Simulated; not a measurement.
# HfZrCN (R3m): convergence with wavefunction cutoff

Aim: find how far wavefunction cutoff must go before the results for HfZrCN settle, at r2SCAN. This setting moves, with any that are tied to it; all else stays.

All numbers are computed with an electronic-structure code; they aren't measurements. Logs are shortened: lines on timing, memory, paths and dates and some standing lists are left out, and cuts for length are marked.

### 1 The crystal as given

It takes space group R3m (No. 160, trigonal). Conventional cell: a = 3.275 Å, b = 3.275 Å, c = 16.085 Å, α = 90.00°, β = 90.00°, γ = 120.00°. Around Hf (site symmetry 3m) lie 3 C at 2.29 Å and 3 N at 2.30 Å. Zr (site symmetry 3m) has 3 C at 2.32 Å and 3 N at 2.35 Å as nearest neighbours. N (site symmetry 3m) has 3 Hf at 2.30 Å and 3 Zr at 2.35 Å as nearest neighbours. C (site symmetry 3m) has 3 Hf at 2.29 Å and 3 Zr at 2.32 Å as nearest neighbours.

The cell comes from a database or a generator and needn't be the stable form of this composition.

### 2 With wavefunction cutoff 400 eV

The input, input.yaml:

```yaml
crystal:
  lattice:
    - [1.6376071622, 0.9454729359, 5.3616252415]
    - [-1.6376071622, 0.9454729359, 5.3616252415]
    - [0.0, -1.8909458719, 5.3616252415]
  atoms:
    - { symbol: Hf, position: [0.000957, 0.000957, 0.000957] }
    - { symbol: Zr, position: [0.498701, 0.498701, 0.498701] }
    - { symbol: "N", position: [0.2524, 0.2524, 0.2524] }
    - { symbol: C, position: [0.747941, 0.747941, 0.747941] }
hamiltonian:
  xc: r2scan
  pseudopotentials: { kind: nc, accuracy: standard }
kpoints:
  mp_grid: { grid: [8, 8, 8] }
scf:
  occupations: { method: gaussian, width: 0.1 }
output:
  forces: true
  stress: true
  eigenvalues: true
basis:
  ecutwfc: "400 eV"
```

Potentials or basis: PseudoDojo standard (PBE files).

Launch:

```console
dft run input.yaml --threads 2 --pin off --max-ram 5632MiB --backend cpu --events-out ev --progress --plain --runs-dir out
```

Log:

```text
Warning: basis.ecutwfc = 400 eV is below the records' recommended 1142.878222 eV, and the density's cutoff is lower with it unless basis.ecutrho_ratio is high enough to keep the records' density cutoff: compare with a run at a higher cutoff
Warning: hamiltonian.xc reads the kinetic-energy density τ on the library's norm-conserving files, and those of Hf, Zr, N, C were made for PBE. This build holds files of Hf, Zr, N, C that were made for r²SCAN, which a deck under this functional can read where it names no table (hamiltonian.pseudopotentials.accuracy or source), types no xc_functional and has no exact exchange, max_exx_coeff or level of output.embedding that keeps them out. To compare such runs, type hamiltonian.pseudopotentials: {kind: paw, frozen_core: stored} on both or, where PAW refuses one, {kind: nc, accuracy: standard}
Warning: RAYON_NUM_THREADS=2 ignored (pool sized by the plan → 2); use --threads N
basis.fft_grid_basis auto: the FFT boxes are laid along the combinations [[1, 0, -1], [0, 1, -1], [0, 0, 1]] of the cell's own vectors, 3.275, 3.275 and 5.685 Å long. The dense box has 24×24×40 points. Along the cell's own vectors, as sized, it would have 40×40×40, 2.78 times as many. Of the 6 symmetry operations that the crystal satisfies within crystal.symmetry.tolerance (time reversal apart; of a slab, those that keep its plane) the dense box along the cell's own vectors carries 6, and the one as laid loses 4 of those. basis.fft_grid_basis: typed keeps the cell's own vectors: state it where this run's energies or levels are differenced outside the engine with another run's, or held beside a run that keeps those vectors.
Engine: dft, x86_64-unknown-linux-gnu
Pseudopotentials: kind: nc
Pseudopotential: Hf, nc, valence charge 12, recommended cutoff 789.130201 eV (normal), Hf.nc.paw (PseudoDojo's, or run here from an input of PseudoDojo's; its table is named by hamiltonian.pseudopotentials.accuracy)
Pseudopotential: Zr, nc, valence charge 12, recommended cutoff 897.975746 eV (normal), Zr.nc.paw (PseudoDojo's, or run here from an input of PseudoDojo's; its table is named by hamiltonian.pseudopotentials.accuracy)
Pseudopotential: N, nc, valence charge 5, recommended cutoff 1142.878222 eV (normal), N.nc.paw (PseudoDojo's, or run here from an input of PseudoDojo's; its table is named by hamiltonian.pseudopotentials.accuracy)
Pseudopotential: C, nc, valence charge 4, recommended cutoff 1115.666836 eV (normal), C.nc.paw (PseudoDojo's, or run here from an input of PseudoDojo's; its table is named by hamiltonian.pseudopotentials.accuracy)
Functional definition: r2SCAN
  parameter k0 = 0.174
  parameter k1 = 0.065
  parameter a1 = 4.9479
  exchange = r2scan_x(k0 = k0, k1 = k1, a1 = a1)
  correlation = r2scan_c
Crystal: 4 atoms, lattice volume = 49.809 Å³
Basis set: ecut = 400 eV, 923 PW (Γ), FFT grids on a1−a3, a2−a3, a3, exchange–correlation on 96×96×160 points (64 copies of the dense FFT grid, shifted against one another)
Bands: 21, of which v1, the nominal top of the filled ones, is band 17 counted from 1 (16 counted from 0)
Symmetry: 6 space group operations
Space group: R3m (ITA 160), of the structure as read, at distance tolerance 3.7e-5 Å
k-points: 65 of 512 (time reversal used)
Non-local potential: Hf, projectors of the file, l = 0: 2, l = 1: 2, l = 2: 2, l = 3: 2
Non-local potential: Zr, projectors of the file, l = 0: 2, l = 1: 2, l = 2: 2
Non-local potential: N, projectors of the file, l = 0: 2, l = 1: 2
Non-local potential: C, projectors of the file, l = 0: 2, l = 1: 2
Initial density: superposition of atomic densities (chi_scale 0.1, normalization cell, long waves kept (reshape's long-wave potential 0.05 eV rms))
Initial wavefunctions: pseudopotential atomic-orbital guess
Functional: x = r2scan, c = r2scan; τ floored in thin density (d = 2e-4 eV/Å³)
SCF iter   1: F=—  HF=-3403.389354 eV  |F-HF|=—  |Δ(HF+E_count)|=         —  Δρ=1.03e-1  dr2=8.57e0  dr2_τ=3.01e0  ethr=3.10e-3  ⟨swp⟩=6.1  Hψ=6779  notcnv=0
preconditioner: auto → Kerker (q_TF=auto, 2.547 Å⁻¹)  [metal: Δε(μ)=0.058 eV  Ē_g=9.446 eV  σ=0.100 eV  W_gap=0.32  n_scr=16 (ndim 8)  ℏωp=21.7 eV  f_vac=0.000  D(μ)=0.52/eV (n_scr^D=2)]
SCF iter   2: F=—  HF=-3402.322144 eV  |F-HF|=—  |Δ(HF+E_count)|=    1.07e0  Δρ=4.62e-2  dr2=1.95e0  dr2_τ=2.84e-1  ethr=3.10e-3  ⟨swp⟩=3.0  Hψ=2873  notcnv=0  defer=17
preconditioner: auto → none  [insulator: Δε(μ)=0.124 eV  Ē_g=9.402 eV  σ=0.100 eV  W_gap=0.55  n_scr=16 (ndim 8)  ℏωp=21.7 eV  f_vac=0.000  D(μ)=0.45/eV (n_scr^D=2)  ε∞_Penn≈6.3]
SCF iter   3: F=—  HF=-3402.230307 eV  |F-HF|=—  |Δ(HF+E_count)|=   9.18e-2  Δρ=2.97e-2  dr2=5.28e-1  dr2_τ=1.75e-1  ethr=3.10e-3  ⟨swp⟩=4.0  Hψ=3060  notcnv=0  defer=17
SCF iter   4: F=—  HF=-3402.099546 eV  |F-HF|=—  |Δ(HF+E_count)|=   1.31e-1  Δρ=9.00e-3  dr2=3.35e-2  dr2_τ=1.83e-2  ethr=1.60e-3  ⟨swp⟩=2.5  Hψ=2778  notcnv=0  defer=17
SCF iter   5: F=—  HF=-3402.098856 eV  |F-HF|=—  |Δ(HF+E_count)|=   6.90e-4  Δρ=3.30e-3  dr2=9.70e-3  dr2_τ=1.65e-3  ethr=1.01e-4  ⟨swp⟩=2.0  Hψ=2348  notcnv=0  defer=17
SCF iter   6: F=—  HF=-3402.098574 eV  |F-HF|=—  |Δ(HF+E_count)|=   2.82e-4  Δρ=1.28e-3  dr2=2.93e-3  dr2_τ=2.75e-4  ethr=2.94e-5  ⟨swp⟩=2.1  Hψ=1886  notcnv=0  defer=17
SCF iter   7: F=—  HF=-3402.098111 eV  |F-HF|=—  |Δ(HF+E_count)|=   4.63e-4  Δρ=5.54e-4  dr2=6.30e-5  dr2_τ=1.21e-5  ethr=8.86e-6  ⟨swp⟩=2.0  Hψ=1797  notcnv=0  defer=17
SCF iter   8: F=—  HF=-3402.098148 eV  |F-HF|=—  |Δ(HF+E_count)|=   3.69e-5  Δρ=1.45e-4  dr2=6.93e-6  dr2_τ=2.00e-6  ethr=1.91e-7  ⟨swp⟩=3.1  Hψ=3109  notcnv=0  defer=17
SCF iter   9: F=—  HF=-3402.098151 eV  |F-HF|=—  |Δ(HF+E_count)|=   3.66e-6  Δρ=3.82e-5  dr2=3.57e-7  dr2_τ=9.54e-8  ethr=2.10e-8  ⟨swp⟩=2.0  Hψ=1935  notcnv=0  defer=17
SCF iter  10: F=-3402.098152 eV  HF=-3402.098152 eV  |F-HF|=9.00e-9  |Δ(HF+E_count)|=   6.66e-7  Δρ=6.97e-6  dr2=1.75e-8  dr2_τ=5.57e-9  ethr=3.03e-10  ⟨swp⟩=10.2  Hψ=8482  notcnv=0
SCF 1 converged in 10 iterations: F = -3402.098152 eV  dr2 = 1.75e-8
SCF converged after 10 iterations
Free energy (F): -3402.098152 eV
Harris-Foulkes:  -3402.098152 eV  (|F-HF|=9.00e-9)
Internal energy: -3402.096053 eV  (E = F + TS)
E sigma→0 (E₀):  -3402.097103 eV
Entropy (-TS):   -0.002099 eV (-0.525 meV/atom)
Fermi energy:    16.816509 eV
--- Per-component energies (eV) ---
  E_band       = -149.172976
  E_kinetic    = 1062.390021
  E_local      = -1483.407916  (includes V_loc(G=0)·N_el)
  E_nonlocal   = 215.668094
  E_hartree    = 361.912966
  E_xc         = -851.643994
  E_vxc        = -703.691596  (∫ρ·V_xc dr)
  E_vtau       = 36.041200  (kinetic-family band-sum trace: ∫τ·v_τ [+ j·A + Jᵃ·Aᵃ] dr)
  E_ewald      = -2707.015225
  E_smearing   = -0.002099  (= −TS)
  E_closure    = -0.000000  (closes the sum)
  Σ components = -3402.098152   (vs F -3402.098152, Δ=0.00e0)
--- Forces (eV/Å), atoms counted from 1 ---
  atom   1  Hf     0.00000000    -0.00000000     0.13655777
  atom   2  Zr     0.00000000     0.00000000    -0.08419808
  atom   3  N      0.00000000     0.00000000    -0.19310132
  atom   4  C      0.00000000    -0.00000000     0.14070550
  max |Σ_I F_I| component: 3.61e-5 eV/Å
--- Stress (GPa, compression-positive) ---
        1.041371       0.000000       0.000000
        0.000000       1.041371      -0.000000
       -0.000000      -0.000000       1.045155
  P = ⅓ Tr σ = 1.0426 GPa (10.426 kbar)
--- Band table (eV; the first three rows and the last of 65) ---
  k-point 0: bands = ["-47.2904", "-34.1195", "-15.4402", "-15.0503", "-15.0503", "-11.7287", "-11.3103", "-11.3103", "-0.3567", "4.9763", "9.3540", "11.7169", "11.7169", "15.5333", "15.7684", "15.7684", "17.0000", "17.0332", "17.0332", "18.9039", "18.9039"]
  k-point 1: bands = ["-47.2721", "-34.0795", "-15.4156", "-15.1303", "-15.0628", "-11.7084", "-11.4167", "-11.3216", "-0.2300", "4.9129", "9.7531", "11.8840", "11.8998", "14.0789", "14.8206", "15.0914", "16.8507", "17.8550", "17.8664", "19.4294", "19.7341"]
  k-point 2: bands = ["-47.2659", "-34.0568", "-15.3628", "-15.3273", "-15.1054", "-11.6990", "-11.6598", "-11.3772", "0.0299", "4.9554", "10.5391", "11.5099", "12.1304", "12.8535", "13.7334", "14.3521", "16.6055", "18.9248", "19.1676", "19.2601", "20.3901"]
  k-point 64: bands = ["-47.2977", "-34.1318", "-15.4063", "-15.0477", "-15.0477", "-11.8144", "-11.3065", "-11.3065", "-0.1432", "4.3734", "11.6060", "12.1583", "12.3736", "12.3736", "13.8870", "13.8870", "18.0179", "18.3254", "18.3254", "18.4592", "18.9127"]
```

Wall time 5.1 s (2 threads of Intel Xeon Platinum 8488C (Sapphire Rapids), shared host); peak memory 0.44 GiB.

Results:

```yaml
Free_energy: -3402.0982 eV
Pressure: 1.0 GPa
Largest_force: 0.193 eV/Å
Band_gap_on_the_k_mesh: none (metal or under the smearing width)
```

### 3 With wavefunction cutoff 500 eV

input.yaml, as its differences from that of step 2:

```diff
@@ -22,2 +22,2 @@
 basis:
-  ecutwfc: "400 eV"
+  ecutwfc: "500 eV"
```

Potentials or basis: PseudoDojo standard (PBE files).

Launch:

```console
dft run input.yaml --threads 2 --pin off --max-ram 5632MiB --backend cpu --events-out ev --progress --plain --runs-dir out
```

Run time: 6.1 s. Hardware: 2 threads of Intel Xeon Platinum 8488C (Sapphire Rapids), shared host; peak memory 0.46 GiB.

What came out:

- Free energy: -3407.9471 eV
- Pressure: -3.5 GPa
- Largest force: 0.141 eV/Å
- Band gap on the k mesh: none (metal or under the smearing width)

### 4 With wavefunction cutoff 600 eV

input.yaml, as its differences from that of step 3:

```diff
@@ -22,2 +22,2 @@
 basis:
-  ecutwfc: "500 eV"
+  ecutwfc: "600 eV"
```

Launch:

```console
dft run input.yaml --threads 2 --pin off --max-ram 5632MiB --backend cpu --events-out ev --progress --plain --runs-dir out
```

Run time: 9.2 s. Hardware: 2 threads of Intel Xeon Platinum 8488C (Sapphire Rapids), shared host; peak memory 0.49 GiB.

What came out:

```
Free energy            : -3410.3397 eV
Pressure               : -2.9 GPa
Largest force          : 0.165 eV/Å
Band gap on the k mesh : none (metal or under the smearing width)
```

### 5 With wavefunction cutoff 700 eV

input.yaml, as its differences from that of step 4:

```diff
@@ -22,2 +22,2 @@
 basis:
-  ecutwfc: "600 eV"
+  ecutwfc: "700 eV"
```

Launch:

```console
dft run input.yaml --threads 2 --pin off --max-ram 5632MiB --backend cpu --events-out ev --progress --plain --runs-dir out
```

It took 11 s on 2 threads of Intel Xeon Platinum 8488C (Sapphire Rapids), shared host; peak memory 0.5 GiB.

What came out:

```
Free energy            : -3411.2548 eV
Pressure               : -3.4 GPa
Largest force          : 0.172 eV/Å
Band gap on the k mesh : none (metal or under the smearing width)
```

### 6 With wavefunction cutoff 850 eV

input.yaml, as its differences from that of step 5:

```diff
@@ -22,2 +22,2 @@
 basis:
-  ecutwfc: "700 eV"
+  ecutwfc: "850 eV"
```

Potentials or basis: PseudoDojo standard (PBE files).

Launch:

```console
dft run input.yaml --threads 2 --pin off --max-ram 5632MiB --backend cpu --events-out ev --progress --plain --runs-dir out
```

It took 18 s on 2 threads of Intel Xeon Platinum 8488C (Sapphire Rapids), shared host; peak memory 0.58 GiB.

The run converged. Its results:

```yaml
Free_energy: -3411.6258 eV
Pressure: -3.7 GPa
Largest_force: 0.178 eV/Å
Band_gap_on_the_k_mesh: none (metal or under the smearing width)
```

### 7 With wavefunction cutoff 1000 eV

input.yaml, as its differences from that of step 6:

```diff
@@ -22,2 +22,2 @@
 basis:
-  ecutwfc: "850 eV"
+  ecutwfc: "1000 eV"
```

Launch:

```console
dft run input.yaml --threads 2 --pin off --max-ram 5632MiB --backend cpu --events-out ev --progress --plain --runs-dir out
```

Run time: 15 s. Hardware: 2 threads of Intel Xeon Platinum 8488C (Sapphire Rapids), shared host; peak memory 0.65 GiB.

The run converged. Its results:

| Quantity | Value |
| --- | --- |
| Free energy | -3411.6880 eV |
| Pressure | -3.7 GPa |
| Largest force | 0.174 eV/Å |
| Band gap on the k mesh | none (metal or under the smearing width) |

### 8 With wavefunction cutoff 1200 eV

input.yaml, as its differences from that of step 7:

```diff
@@ -22,2 +22,2 @@
 basis:
-  ecutwfc: "1000 eV"
+  ecutwfc: "1200 eV"
```

Launch:

```console
dft run input.yaml --threads 2 --pin off --max-ram 5632MiB --backend cpu --events-out ev --progress --plain --runs-dir out
```

Run time: 21 s. Hardware: 2 threads of Intel Xeon Platinum 8488C (Sapphire Rapids), shared host; peak memory 0.81 GiB.

The run converged. Its results:

```yaml
Free_energy: -3411.6973 eV
Pressure: -3.7 GPa
Largest_force: 0.174 eV/Å
Band_gap_on_the_k_mesh: none (metal or under the smearing width)
```

### 9 With wavefunction cutoff 1400 eV

input.yaml, as its differences from that of step 8:

```diff
@@ -22,2 +22,2 @@
 basis:
-  ecutwfc: "1200 eV"
+  ecutwfc: "1400 eV"
```

Potentials or basis: PseudoDojo standard (PBE files).

Launch:

```console
dft run input.yaml --threads 2 --pin off --max-ram 5632MiB --backend cpu --events-out ev --progress --plain --runs-dir out
```

Wall time 26 s (2 threads of Intel Xeon Platinum 8488C (Sapphire Rapids), shared host); peak memory 0.74 GiB.

It converged, with:

- Free energy: -3411.6987 eV
- Pressure: -3.7 GPa
- Largest force: 0.174 eV/Å
- Band gap on the k mesh: none (metal or under the smearing width)

### 10 With wavefunction cutoff 1700 eV

input.yaml, as its differences from that of step 9:

```diff
@@ -22,2 +22,2 @@
 basis:
-  ecutwfc: "1400 eV"
+  ecutwfc: "1700 eV"
```

Launch:

```console
dft run input.yaml --threads 2 --pin off --max-ram 5632MiB --backend cpu --events-out ev --progress --plain --runs-dir out
```

It took 35 s on 2 threads of Intel Xeon Platinum 8488C (Sapphire Rapids), shared host; peak memory 1 GiB.

The run converged. Its results:

| Item | Value |
| --- | --- |
| Free energy | -3411.7000 eV |
| Pressure | -3.7 GPa |
| Largest force | 0.173 eV/Å |
| Band gap on the k mesh | none (metal or under the smearing width) |

### 11 Summary

| wavefunction cutoff | energy less the tightest run, at zero smearing (meV/atom) | pressure (GPa) | largest force (eV/Å) | SCF cycles | CPU time (s) | peak memory (GiB) |
| --- | --- | --- | --- | --- | --- | --- |
| 400 eV | 2400.45 | 1.04 | 0.193 | 10 | 9.8 | 0.44 |
| 500 eV | 938.21 | -3.50 | 0.141 | 10 | 12 | 0.46 |
| 600 eV | 340.06 | -2.88 | 0.165 | 10 | 18 | 0.49 |
| 700 eV | 111.29 | -3.38 | 0.172 | 10 | 21 | 0.5 |
| 850 eV | 18.55 | -3.74 | 0.178 | 10 | 36 | 0.58 |
| 1000 eV | 2.99 | -3.72 | 0.174 | 10 | 30 | 0.65 |
| 1200 eV | 0.67 | -3.71 | 0.174 | 10 | 42 | 0.81 |
| 1400 eV | 0.32 | -3.72 | 0.174 | 10 | 50 | 0.74 |
| 1700 eV | 0.00 | -3.72 | 0.173 | 10 | 69 | 1 |

Against the tightest run, the energy stays within 1 meV/atom from 1200 eV on; the pressure stays within 0.1 GPa from 850 eV on; the largest force stays within 0.005 eV/Å from 700 eV on. The tightest run that finished is the yardstick and may itself not be fully converged.

Caveats: the meta-GGA runs on potentials made for a GGA; the potentials were made for another functional, which shifts forces and pressure.
